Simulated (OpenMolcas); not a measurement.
# Si2H3F3 (SMILES F[Si](F)(F)[SiH3]): a chain of runs, part 3 of 3

OpenMolcas 26.06.

## Step 6: An energy scan at MC-PDFT[tPBE](2,2)/ANO-RCC-VDZP (DKH2, RICD fitting) (run 5)

step5.inp reads:

```
>>> EXPORT MOLCAS_PRINT=2
>>> COPY $CurrDir/step2.RasOrb $Project.RasOrb
>>> ForEach K in (1, 2, 3, 4, 5, 6, 7, 8, 9)

&gateway
 coord = $CurrDir/point$K.xyz
 basis = ANO-RCC-VDZP
 group = NoSym
 ricd

&seward

&rasscf
 fileorb = $Project.RasOrb
 spin = 1
 nactel = 2 0 0
 inactive = 28
 ras2 = 2
 orblisting = Nothing
 orbappear = Compact

&mcpdft
 ksdft = T:PBE
>>> EndDo
```

Command:

```console
$ export MOLCAS_MEM=1860
$ pymolcas step5.inp > step5.log
```

Output:

```text
--- Start Module: gateway ---

                                              &GATEWAY

                       available to each process: 1.9 GB of memory, 1 thread

++    Symmetry information:
      ---------------------

                    Character Table for C1

                             E
                    a        1  x, y, xy, Rz, z, xz, Ry, yz, Rx, I
--

++    Basis set information:
      ----------------------

      Basis set label: F.ANO-RCC...3S2P1D.

      Electronic valence basis set:
      ------------------
      Associated Effective Charge   9.000000 au
      Associated Actual Charge      9.000000 au
      Nuclear Model: Point charge

      Shell  nPrim  nBasis  Cartesian Spherical Contaminant
         s      14       3        X
         p       9       2        X
         d       4       1                 X

      Basis set label: SI.ANO-RCC...4S3P1D.

      Electronic valence basis set:
      ------------------
      Associated Effective Charge  14.000000 au
      Associated Actual Charge     14.000000 au
      Nuclear Model: Point charge

      Shell  nPrim  nBasis  Cartesian Spherical Contaminant
         s      17       4        X
         p      12       3        X
         d       5       1                 X

      Basis set label: F.ANO-RCC...3S2P1D.

      Electronic valence basis set:
      ------------------
      Associated Effective Charge   9.000000 au
      Associated Actual Charge      9.000000 au
      Nuclear Model: Point charge

      Shell  nPrim  nBasis  Cartesian Spherical Contaminant
         s      14       3        X
         p       9       2        X
         d       4       1                 X

      Basis set label: SI.ANO-RCC...4S3P1D.

      Electronic valence basis set:
      ------------------
      Associated Effective Charge  14.000000 au
      Associated Actual Charge     14.000000 au
      Nuclear Model: Point charge

      Shell  nPrim  nBasis  Cartesian Spherical Contaminant
         s      17       4        X
         p      12       3        X
         d       5       1                 X

      Basis set label: H.ANO-RCC...2S1P.

      Electronic valence basis set:
      ------------------
      Associated Effective Charge   1.000000 au
      Associated Actual Charge      1.000000 au
      Nuclear Model: Point charge

      Shell  nPrim  nBasis  Cartesian Spherical Contaminant
         s       8       2        X
         p       4       1        X
--

++    Molecular structure info:
      -------------------------

                    ************************************************
                    **** Cartesian Coordinates / bohr, angstrom ****
                    ************************************************

     Center  Label                x              y              z                     x              y              z
        1      F1               2.291661      -1.970404       3.053053              1.212695      -1.042693       1.615606
        2      SI2              0.825045      -1.838123       0.452223              0.436595      -0.972693       0.239306
        3      F3              -1.090570      -4.132251       0.413294             -0.577105      -2.186693       0.218706
[... 4 lines of this table left out ...]
        8      H8              -2.553218       1.999721      -2.548662             -1.351105       1.058207      -1.348694

                    ***************************************
                    *    InterNuclear Distances / bohr    *
                    ***************************************

               1 F1            2 SI2           3 F3            4 F4            5 SI5           6 H6
    1 F1       0.000000
    2 SI2      2.988776        0.000000
    3 F3       4.804310        2.989000        0.000000
    4 F4       4.804259        2.988911        4.804324        0.000000
    5 SI5      6.171898        4.400154        6.172012        6.172050        0.000000
    6 H6       6.838187        5.732013        6.838788        8.163757        2.522785        0.000000
    7 H7       6.965825        5.928547        8.403406        6.965355        2.804005        4.371791
    8 H8       8.403212        5.928493        6.965171        6.965835        2.804021        4.371757

               7 H7            8 H8
    7 H7       0.000000
    8 H8       4.599502        0.000000

                    *******************************************
                    *    InterNuclear Distances / angstrom    *
                    *******************************************

               1 F1            2 SI2           3 F3            4 F4            5 SI5           6 H6
    1 F1       0.000000
    2 SI2      1.581592        0.000000
    3 F3       2.542332        1.581710        0.000000
    4 F4       2.542305        1.581664        2.542339        0.000000
    5 SI5      3.266028        2.328461        3.266088        3.266108        0.000000
    6 H6       3.618613        3.033251        3.618931        4.320074        1.335000        0.000000
    7 H7       3.686156        3.137252        4.446891        3.685907        1.483816        2.313452
    8 H8       4.446788        3.137223        3.685810        3.686161        1.483824        2.313434

               7 H7            8 H8
    7 H7       0.000000
    8 H8       2.433952        0.000000

[... 155 lines left out ...]
      Convergence after 12 iterations
[... 12 lines left out ...]
      conf/sym  11     Coeff  Weight
[... 14 lines left out ...]
      RASSCF energy for state  1                   -879.72279504
[... 42 lines left out ...]
      Dipole Moment (debye):
[... 118 lines left out ...]
      Wave function energy weight                0.00
[... 282 lines left out ...]
      Nuclear repulsion energy =  316.51589568
[... 89 lines left out ...]
      printout of CI-coefficients larger than  0.05 for root  1
[... 9 lines left out ...]
      *                                                    Final results                                                     *
[... 19 lines left out ...]
::    RASSCF root number  1 Total energy:   -879.73408969
[... 92 lines left out ...]
      Spin density orbitals for root   1 are written to the SPDORB.1 file
[... 117 lines left out ...]
      Total MCPDFT energy for state   1                                  -881.50472458
[... 297 lines left out ...]
      Convergence after  9 iterations
[... 12 lines left out ...]
      conf/sym  11     Coeff  Weight
[... 14 lines left out ...]
      RASSCF energy for state  1                   -879.72966398
[... 42 lines left out ...]
      Dipole Moment (debye):
[... 118 lines left out ...]
      Wave function energy weight                0.00
[... 280 lines left out ...]
      Nuclear repulsion energy =  315.08097470
[... 89 lines left out ...]
      printout of CI-coefficients larger than  0.05 for root  1
[... 9 lines left out ...]
      *                                                    Final results                                                     *
[... 19 lines left out ...]
::    RASSCF root number  1 Total energy:   -879.70964595
[... 92 lines left out ...]
      Spin density orbitals for root   1 are written to the SPDORB.1 file
[... 117 lines left out ...]
      Total MCPDFT energy for state   1                                  -881.47943818
[... 297 lines left out ...]
      Convergence after 10 iterations
[... 12 lines left out ...]
      conf/sym  11     Coeff  Weight
[... 14 lines left out ...]
      RASSCF energy for state  1                   -879.67679133
[... 42 lines left out ...]
      Dipole Moment (debye):
[... 118 lines left out ...]
      Wave function energy weight                0.00
[... 280 lines left out ...]
      Nuclear repulsion energy =  313.32118132
[... 89 lines left out ...]
      printout of CI-coefficients larger than  0.05 for root  1
[... 9 lines left out ...]
      *                                                    Final results                                                     *
[... 19 lines left out ...]
::    RASSCF root number  1 Total energy:   -879.64190447
[... 92 lines left out ...]
      Spin density orbitals for root   1 are written to the SPDORB.1 file
[... 117 lines left out ...]
      Total MCPDFT energy for state   1                                  -881.40699501
[... 297 lines left out ...]
      Convergence after 11 iterations
[... 12 lines left out ...]
      conf/sym  11     Coeff  Weight
[... 14 lines left out ...]
      RASSCF energy for state  1                   -879.61630986
[... 42 lines left out ...]
      Dipole Moment (debye):
[... 118 lines left out ...]
      Wave function energy weight                0.00
[... 280 lines left out ...]
      Nuclear repulsion energy =  311.58551144
[... 89 lines left out ...]
      printout of CI-coefficients larger than  0.05 for root  1
[... 9 lines left out ...]
      *                                                    Final results                                                     *
[... 19 lines left out ...]
::    RASSCF root number  1 Total energy:   -879.60318749
[... 92 lines left out ...]
      Spin density orbitals for root   1 are written to the SPDORB.1 file
[... 117 lines left out ...]
      Total MCPDFT energy for state   1                                  -881.36128090
[... 297 lines left out ...]
      Convergence after  8 iterations
[... 12 lines left out ...]
      conf/sym  11     Coeff  Weight
[... 14 lines left out ...]
      RASSCF energy for state  1                   -879.59952332
[... 42 lines left out ...]
      Dipole Moment (debye):
[... 35 lines left out ...]
      Atom A       Atom B       Bond Order
        SI2          SI5            0.814
      -------------------------------------------------------------------------------------
      NBO located      1.628 electrons involved in    1 bonds.
      NBO located      1.000 non-bonded electrons on atom F1
      NBO located      0.987 non-bonded electrons on atom F1
      NBO located      0.976 non-bonded electrons on atom SI2
      NBO located      1.000 non-bonded electrons on atom SI2
      NBO located      0.998 non-bonded electrons on atom SI2
      NBO located      0.997 non-bonded electrons on atom SI2
      NBO located      0.997 non-bonded electrons on atom SI2
      NBO located      1.000 non-bonded electrons on atom F3
      NBO located      0.989 non-bonded electrons on atom F3
      NBO located      1.000 non-bonded electrons on atom F4
      NBO located      0.992 non-bonded electrons on atom F4
      NBO located      0.985 non-bonded electrons on atom SI5
      NBO located      0.999 non-bonded electrons on atom SI5
      NBO located      1.000 non-bonded electrons on atom SI5
      NBO located      1.000 non-bonded electrons on atom SI5
      NBO located      1.000 non-bonded electrons on atom SI5
      The remaining   13.315 electrons are to be considered as diffuse
--

--

      Average orbitals are written to the RASORB file
      Natural orbitals for root   1 are written to the RASORB.1 file
      Spin density orbitals for root   1 are written to the SPDORB.1 file

--- Stop Module: rasscf /rc=_RC_ALL_IS_WELL_ ---
--- Module rasscf spent 4 seconds ---

--- Start Module: mcpdft ---

                                              &MCPDFT

                       available to each process: 1.9 GB of memory, 1 thread

 ###############################################################################
 ###    WARNING: Deprecation warning: KSDF should be replaced                ###
 ###    with FUNC keyword                                                    ###
 ###############################################################################

++    Wave function specifications:
      -----------------------------

      Number of closed shell electrons          56
      Number of electrons in active shells       2
      Max number of holes in RAS1 space          0
      Max nr of electrons in RAS3 space          0
      Number of inactive orbitals               28
      Number of active orbitals                  2
      Number of secondary orbitals              63
      Spin quantum number                      0.0
      State symmetry                             1
      Number of CSFs                             3
      Number of RASSCF root(s) available         1
--

++    Orbital specifications:
      -----------------------

      Symmetry species                           1
                                                 a
      Frozen orbitals                            0
      Inactive orbitals                         28
      Active orbitals                            2
      RAS1 orbitals                              0
      RAS2 orbitals                              2
      RAS3 orbitals                              0
      Secondary orbitals                        63
      Deleted orbitals                           0
      Number of basis functions                 93
--

++    MCPDFT specifications:
      ----------------------

      Cholesky decomposition                     On
      Type of calculation                        MC-PDFT
      On-Top Functional                          T:PBE
      Exchange scaling factor                    1.00
      Correlation scaling factor                 1.00
      Wave function energy weight                0.00
--

      Numerical integration parameters
      --------------------------------
      Radial quadrature type:                         MHL
      Size of radial grid:                            75
      Lebedev angular grid:                           29
      Angular grid pruned with the crowding factor:  3.00E+00
                                 and fading factor:  6.00E+00
      Screening threshold for integral computation:   1.00E-11
      Radial quadrature accuracy:                     1.00E-25
      Maximum batch size:                             128
      AO values are stored on disk

++    DFT functional specifications:
      ------------------------------
      Using Libxc version: 6.2.2
      Please cite the following reference:
      S. Lehtola, C. Steigemann, M. J.T. Oliveira, and M. A.L. Marques.,  SoftwareX 7, 1–5 (2018) doi:10.1016/j.softx.2017.11.002

      * Perdew, Burke & Ernzerhof
        - J. P. Perdew, K. Burke, and M. Ernzerhof.,  Phys. Rev. Lett. 77, 3865 (1996) doi:10.1103/PhysRevLett.77.3865
        - J. P. Perdew, K. Burke, and M. Ernzerhof.,  Phys. Rev. Lett. 78, 1396 (1997) doi:10.1103/PhysRevLett.78.1396
      * Perdew, Burke & Ernzerhof
        - J. P. Perdew, K. Burke, and M. Ernzerhof.,  Phys. Rev. Lett. 77, 3865 (1996) doi:10.1103/PhysRevLett.77.3865
        - J. P. Perdew, K. Burke, and M. Ernzerhof.,  Phys. Rev. Lett. 78, 1396 (1997) doi:10.1103/PhysRevLett.78.1396
--
   File JOBOLD not found -- use JOBIPH.
      The MO-coefficients are taken from the file:
      JOBIPH
 Reference MC-SCF energies taken from JOBIPH

++    MC-PDFT RESULTS, STATE 0001
      ---------------------------

      MCSCF reference energy                                             -879.59952331

      Integrated total density:                                                 58.000
      Integrated alpha density before functional transformation:                29.000
      Integrated  beta density before functional transformation:                29.000
      Integrated alpha density  after functional transformation:                29.982
      Integrated  beta density  after functional transformation:                28.018
      Integrated alpha tau     before functional transformation:                 0.000
      Integrated  beta tau     before functional transformation:                 0.000
      Integrated alpha tau      after functional transformation:                 0.000
      Integrated  beta tau      after functional transformation:                 0.000
      NOTE:
      Densities after transformation are intermediate quantities
      and should not be interpreted as real spin densities

      Exchange energy scaling factor                                          1.000000
      Correlation energy scaling factor                                       1.000000

      Integrated alpha exchange energy                                      -36.383184
      Integrated beta  exchange energy                                      -35.732705
      Integrated  correlation   energy                                       -2.038084

      Nuclear Repulsion energy                                            310.58628573
      CASSCF contribution energy                                         -807.20381798
      On-top energy                                                       -74.15397311

      Total MCPDFT energy for state   1                                  -881.35779109
--

::    MCPDFT root number  1 Total energy:   -881.35779109

--- Stop Module: mcpdft /rc=_RC_ALL_IS_WELL_ ---
--- Module mcpdft spent 2 seconds ---

>>> END FOREACH

.##################.
.# Happy landing! #.
.##################.

    Timing: Wall=119.83 User=108.84 System=9.70
```

Run time: 2 min. Hardware: 1 thread of AMD EPYC 7R43 (Zen 3), shared host; peak memory 0.081 GiB.

The scan, from its lowest point:

```
H6–Si5 (Å)  energy (kJ/mol)
     1.335             28.4
     1.484              0.0
     1.632             12.4
     1.855             66.4
     2.152            156.5
     2.523            256.6
     2.968            335.2
     3.561            376.6
     4.452            385.8
```

## Step 7: Results

The summary covers parts 1 to 3.

```
                                                         quantity          value
                               run 1, HF/ANO-RCC-MB: total energy  -879.27626 Eh
                              run 1, HF/ANO-RCC-MB: dipole moment         2.62 D
                                run 1, HF/ANO-RCC-MB: HOMO energy      -13.25 eV
                                run 1, HF/ANO-RCC-MB: LUMO energy        3.87 eV
                              run 1, HF/ANO-RCC-MB: HOMO–LUMO gap       17.12 eV
                    run 2, CASSCF(2,2)/ANO-RCC-VDZP: total energy  -879.73409 Eh
  run 2, CASSCF(2,2)/ANO-RCC-VDZP: dipole moment (CASSCF density)         2.76 D
       run 3, CASPT2(2,2)/ANO-RCC-VDZP: lowest energy of the scan  -880.49204 Eh
    run 4, SC-NEVPT2(2,2)/ANO-RCC-VDZP: lowest energy of the scan  -880.48801 Eh
run 5, MC-PDFT[tPBE](2,2)/ANO-RCC-VDZP: lowest energy of the scan  -881.50472 Eh
```
